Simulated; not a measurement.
# Li: response to strain

Aim: deform Li (equal xy, yz and zx engineering shear strains of +2 %) and compute stress, forces and field gradients with LAPW, PAW and all-electron datasets made for the crystal.

Computed with an electronic-structure code (DFT PBEsol, scalar-relativistic, unless a step's input says otherwise).

**1. The starting structure**

Symmetry: P6_3/mmc, No. 194, hexagonal system. Conventional cell: a = 3.111 Å, b = 3.111 Å, c = 5.093 Å, α = 90.00°, β = 90.00°, γ = 120.00°. Around Li (site symmetry -6m2) lie 12 Li at 3.11 to 3.12 Å.

Structure file:

```xyz
2
Lattice="3.1110 0.0000 0.0000 -1.5555 2.6942 0.0000 0.0000 0.0000 5.0930" Properties=species:S:1:pos:R:3 pbc="T T T"
Li    0.0000    1.7961    1.2733
Li    1.5555    0.8981    3.8198
```

Atoms are numbered in the order of the input: Li1, Li2.

**2. The deformed structure**

Space group P6_3/mmc before, P-1 after.

**3. Full-potential LAPW**

Contents of input.yaml:

```yaml
crystal:
  lattice:
    - [3.1110021516, 0.0311100215, 0.0311100215]
    - [-1.5285590069, 2.6786518837, 0.0113870582]
    - [0.05093, 0.05093, 5.093]
  atoms:
    - { symbol: Li, position: [0.3333333333, 0.6666666667, 0.25] }
    - { symbol: Li, position: [0.6666666667, 0.3333333333, 0.75] }
kpoints:
  mp_grid: { grid: [15, 15, 8] }
  band_path:
    path:
      - [0.0, 0.0, 0.0]
      - [0.0, -0.5, 0.0]
      - [0.0, 0.0, 0.5]
      - [0.0, 0.0, 0.0]
      - [-0.5, 0.0, 0.0]
      - [-0.5, 0.5, -0.5]
      - [0.0, 0.0, 0.0]
      - [-0.5, 0.0, -0.5]
      - [-0.5, 0.5, 0.0]
    npoints: 5
scf:
  occupations: { method: fermi_dirac, width: 0.03 }
hamiltonian:
  xc: pbesol
  pseudopotentials: { kind: all_electron, lapw: { basis_error: 0.00025 } }
output:
  forces: true
  stress: true
  eigenvalues: true
```

Command:

```
$ dft run input.yaml --threads 1 --pin off --max-ram 3072MiB --backend cpu --events-out ev --progress --plain --runs-dir out
```

Output, shortened:

```text
LAPW: plane waves up to 4.715 Å⁻¹, error target 2.5e-4 eV per atom; small_component_spin mean_spin; Li in spheres of 1.542 Å, 3 of its electrons in bands, Dirac shells []
[...]
Pseudopotentials: kind: all_electron
Pseudopotential: Li, LAPW, valence charge 3, Koelling and Harmon's equation, gaussian nucleus
Functional definition: PBEsol
[...]
Crystal: 2 atoms, lattice volume = 42.675 Å³
Basis set: ecut = 84.70791088714003 eV, 77 PW (Γ), exchange–correlation at level 2
Bands: 7, of which v1, the nominal top of the filled ones, is band 3 counted from 1 (2 counted from 0)
Symmetry: 2 space group operations
Space group: P-1 (ITA 2), of the structure as read, at distance tolerance 3.5e-5 Å
k-points: 901 of 1800
[...]
SCF iter   1: F=—  HF=-405.998030 eV  |F-HF|=—  |Δ(HF+E_count)|=         —  Δρ=1.62e-3  dr2=1.28e-3  ethr=2.16e-5  ⟨swp⟩=4.4  Hψ=56967  notcnv=0
[...]
SCF iter   4: F=-405.995806 eV  HF=-405.995806 eV  |F-HF|=9.42e-10  |Δ(HF+E_count)|=   3.19e-6  Δρ=6.04e-6  dr2=3.30e-8  ethr=2.44e-7  ⟨swp⟩=2.0  Hψ=21413  notcnv=0
[...]
NSCF: frozen V_eff on 41 k-points
SCF converged after 4 iterations
Free energy (F): -405.995806 eV
[...]
E sigma→0 (E₀):  -405.994181 eV
Entropy (-TS):   -0.003251 eV (-1.625 meV/atom)
Fermi energy:    0.755715 eV
[...]
--- Forces (eV/Å), atoms counted from 1 ---
  atom   1  Li    -0.00430500     0.00050293     0.00075572
  atom   2  Li     0.00430500    -0.00050293    -0.00075572
[...]
--- Stress (GPa, compression-positive) ---
       -0.714694      -0.054427      -0.142479
       -0.054427      -0.685749      -0.121753
       -0.142479      -0.121753      -0.641016
  P = ⅓ Tr σ = -0.6805 GPa (-6.805 kbar)
--- Band table (eV; the first three rows and the last of 901) ---
  k-point 0: bands = ["-45.2926", "-45.2773", "-2.7428", "0.7478", "3.4908", "12.6962", "12.9811"]
[...]
```

Run time: 22 s. Hardware: 1 thread of Arm Neoverse V1, shared host; peak memory 0.47 GiB.

Result: pressure -0.68 GPa; no gap; largest force 0.004 eV/Å.

**4. Frozen-core PAW**

Contents of input.yaml:

```yaml
crystal:
  lattice:
    - [3.1110021516, 0.0311100215, 0.0311100215]
    - [-1.5285590069, 2.6786518837, 0.0113870582]
    - [0.05093, 0.05093, 5.093]
  atoms:
    - { symbol: Li, position: [0.3333333333, 0.6666666667, 0.25] }
    - { symbol: Li, position: [0.6666666667, 0.3333333333, 0.75] }
kpoints:
  mp_grid: { grid: [15, 15, 8] }
scf:
  occupations: { method: fermi_dirac, width: 0.03 }
hamiltonian:
  xc: pbesol
  pseudopotentials: { kind: paw }
output:
  forces: true
  stress: true
  eigenvalues: true
  efg: { contact_densities: true }
```

Command:

```
$ dft run input.yaml --threads 1 --pin off --max-ram 3072MiB --backend cpu --events-out ev --progress --plain --runs-dir out
```

Output, shortened:

```text
[...]
Pseudopotentials: kind: paw
Pseudopotential: Li, paw, valence charge 3, recommended cutoff 420 eV (normal)
Functional definition: PBEsol
[...]
Crystal: 2 atoms, lattice volume = 42.675 Å³
Basis set: ecut = 420 eV, 821 PW (Γ), exchange–correlation on 48×48×72 points (8 copies of the dense FFT grid, shifted against one another)
Bands: 7, of which v1, the nominal top of the filled ones, is band 3 counted from 1 (2 counted from 0)
Symmetry: 2 space group operations
Space group: P-1 (ITA 2), of the structure as read, at distance tolerance 3.5e-5 Å
k-points: 901 of 1800
[...]
SCF iter   1: F=—  HF=-405.994019 eV  |F-HF|=—  |Δ(HF+E_count)|=         —  Δρ=1.47e-3  dr2=3.33e-4  ethr=1.77e-3  ⟨swp⟩=4.0  Hψ=42740  notcnv=0
[...]
Entropy (-TS):   -0.003251 eV (-1.626 meV/atom)
Fermi energy:    0.864614 eV
[...]
--- Forces (eV/Å), atoms counted from 1 ---
  atom   1  Li    -0.00430628     0.00050162     0.00085939
  atom   2  Li     0.00430628    -0.00050162    -0.00085939
[...]
--- Stress (GPa, compression-positive) ---
       -0.714021      -0.054486      -0.142582
       -0.054486      -0.685086      -0.121888
       -0.142582      -0.121888      -0.640160
  P = ⅓ Tr σ = -0.6798 GPa (-6.798 kbar)
--- PAW observables at the nuclei: V_zz in 10²¹ V/m², potentials from the cell's mean, atoms counted from 1 ---
  atom   1  Li V_zz =    +0.007469   η = 0.7694   by run symmetry: allowed
            electrostatic potential = -160.639049 V   contact ρ = 93.252219 e/Å³
  atom   2  Li V_zz =    +0.007469   η = 0.7694   by run symmetry: allowed
            electrostatic potential = -160.639049 V   contact ρ = 93.252219 e/Å³
--- Band table (eV; the first three rows and the last of 901) ---
  k-point 0: bands = ["-45.1646", "-45.1492", "-2.6350", "0.8565", "3.6011", "12.8029", "13.0878"]
[...]
```

Run time: 14 s. Hardware: 1 thread of Arm Neoverse V1, shared host; peak memory 0.56 GiB.

Result: pressure -0.68 GPa; no gap; largest force 0.004 eV/Å.

**5. All-electron PAW on datasets made for the crystal**

input.yaml, as its differences from that of step 4:

```diff
@@ -14,3 +14,3 @@
   xc: pbesol
-  pseudopotentials: { kind: paw }
+  pseudopotentials: { kind: all_electron, datasets: crystal }
 output:
```

Command:

```
$ dft run input.yaml --threads 1 --pin off --max-ram 3072MiB --backend cpu --events-out ev --progress --plain --runs-dir out
```

Output, shortened:

```text
[...]
Pseudopotentials: kind: all_electron
Pseudopotential: Li, paw, valence charge 1, recommended cutoff 100 eV (normal), Koelling and Harmon's equation, gaussian nucleus
Functional definition: PBEsol
[...]
Crystal: 2 atoms, lattice volume = 42.675 Å³
Basis set: ecut = 100 eV, 99 PW (Γ), exchange–correlation on 24×24×36 points (8 copies of the dense FFT grid, shifted against one another)
Bands: 5, of which v1, the nominal top of the filled ones, is band 1 counted from 1 (0 counted from 0)
Symmetry: 2 space group operations
Space group: P-1 (ITA 2), of the structure as read, at distance tolerance 3.5e-5 Å
k-points: 901 of 1800
[...]
SCF iter   1: F=—  HF=-405.958775 eV  |F-HF|=—  |Δ(HF+E_count)|=         —  Δρ=2.78e-3  dr2=4.30e-3  ethr=2.11e-4  ⟨swp⟩=5.2  Hψ=35467  notcnv=0
[...]
Fermi energy:    0.755724 eV
[...]
  The terms above E_closure are by the made datasets' own strengths, without shells solved beside the bands.
--- Forces (eV/Å), atoms counted from 1 ---
  atom   1  Li    -0.00430449     0.00050125     0.00090898
  atom   2  Li     0.00430449    -0.00050125    -0.00090898
[...]
--- Stress (GPa, compression-positive) ---
       -0.715346      -0.054413      -0.142487
       -0.054413      -0.686409      -0.121769
       -0.142487      -0.121769      -0.641654
  P = ⅓ Tr σ = -0.6811 GPa (-6.811 kbar)
--- PAW observables at the nuclei: V_zz in 10²¹ V/m², potentials from the cell's mean, atoms counted from 1 ---
  atom   1  Li V_zz =    +0.006525   η = 0.7902   by run symmetry: allowed
            electrostatic potential = -160.415239 V   contact ρ = 93.258055 e/Å³
  atom   2  Li V_zz =    +0.006525   η = 0.7902   by run symmetry: allowed
            electrostatic potential = -160.415239 V   contact ρ = 93.258055 e/Å³
--- Band table (eV; the first three rows and the last of 901) ---
  k-point 0: bands = ["-2.7427", "0.7478", "3.4908"]
[...]
```

Run time: 13 s. Hardware: 1 thread of Arm Neoverse V1, shared host; peak memory 0.39 GiB.

Read from it: pressure -0.68 GPa; no gap; largest force 0.004 eV/Å.

**6. Side by side**

Stress (GPa, compression positive):

```
          method     xx     yy     zz     yz     xz     xy
            LAPW  -0.71  -0.69  -0.64  -0.12  -0.14  -0.05
             PAW  -0.71  -0.69  -0.64  -0.12  -0.14  -0.05
crystal datasets  -0.72  -0.69  -0.64  -0.12  -0.14  -0.05
```

Forces (eV/Å):

```
atom  LAPW x  LAPW y  LAPW z   PAW x   PAW y   PAW z  crystal datasets x  crystal datasets y  crystal datasets z
 Li1  -0.004   0.001   0.001  -0.004   0.001   0.001              -0.004               0.001               0.001
 Li2   0.004  -0.001  -0.001   0.004  -0.001  -0.001               0.004              -0.001              -0.001
```

| method | pressure (GPa) | largest force (eV/Å) | Vzz Li1 (10²¹ V/m²) | SCF cycles, all passes |
| --- | --- | --- | --- | --- |
| LAPW | -0.68 | 0.004 | – | 4 |
| PAW | -0.68 | 0.004 | 0.01 | 6 |
| crystal datasets | -0.68 | 0.004 | 0.01 | 5 |

**7. Results**

| quantity | value |
| --- | --- |
| pressure | LAPW -0.68, PAW -0.68, crystal datasets -0.68 GPa |
| largest shear or deviatoric stress (LAPW) | 0.14 GPa |

**Reading.** The largest part of the stress beyond the pressure is 0.14 GPa in size, in the xz component; the atoms are carried along and not relaxed. No run of the undeformed cell stands beside it, so the pressure holds what the given cell had before the change. PAW: stress within 0.01 GPa of LAPW. Crystal datasets: stress within 0.01 GPa of LAPW.
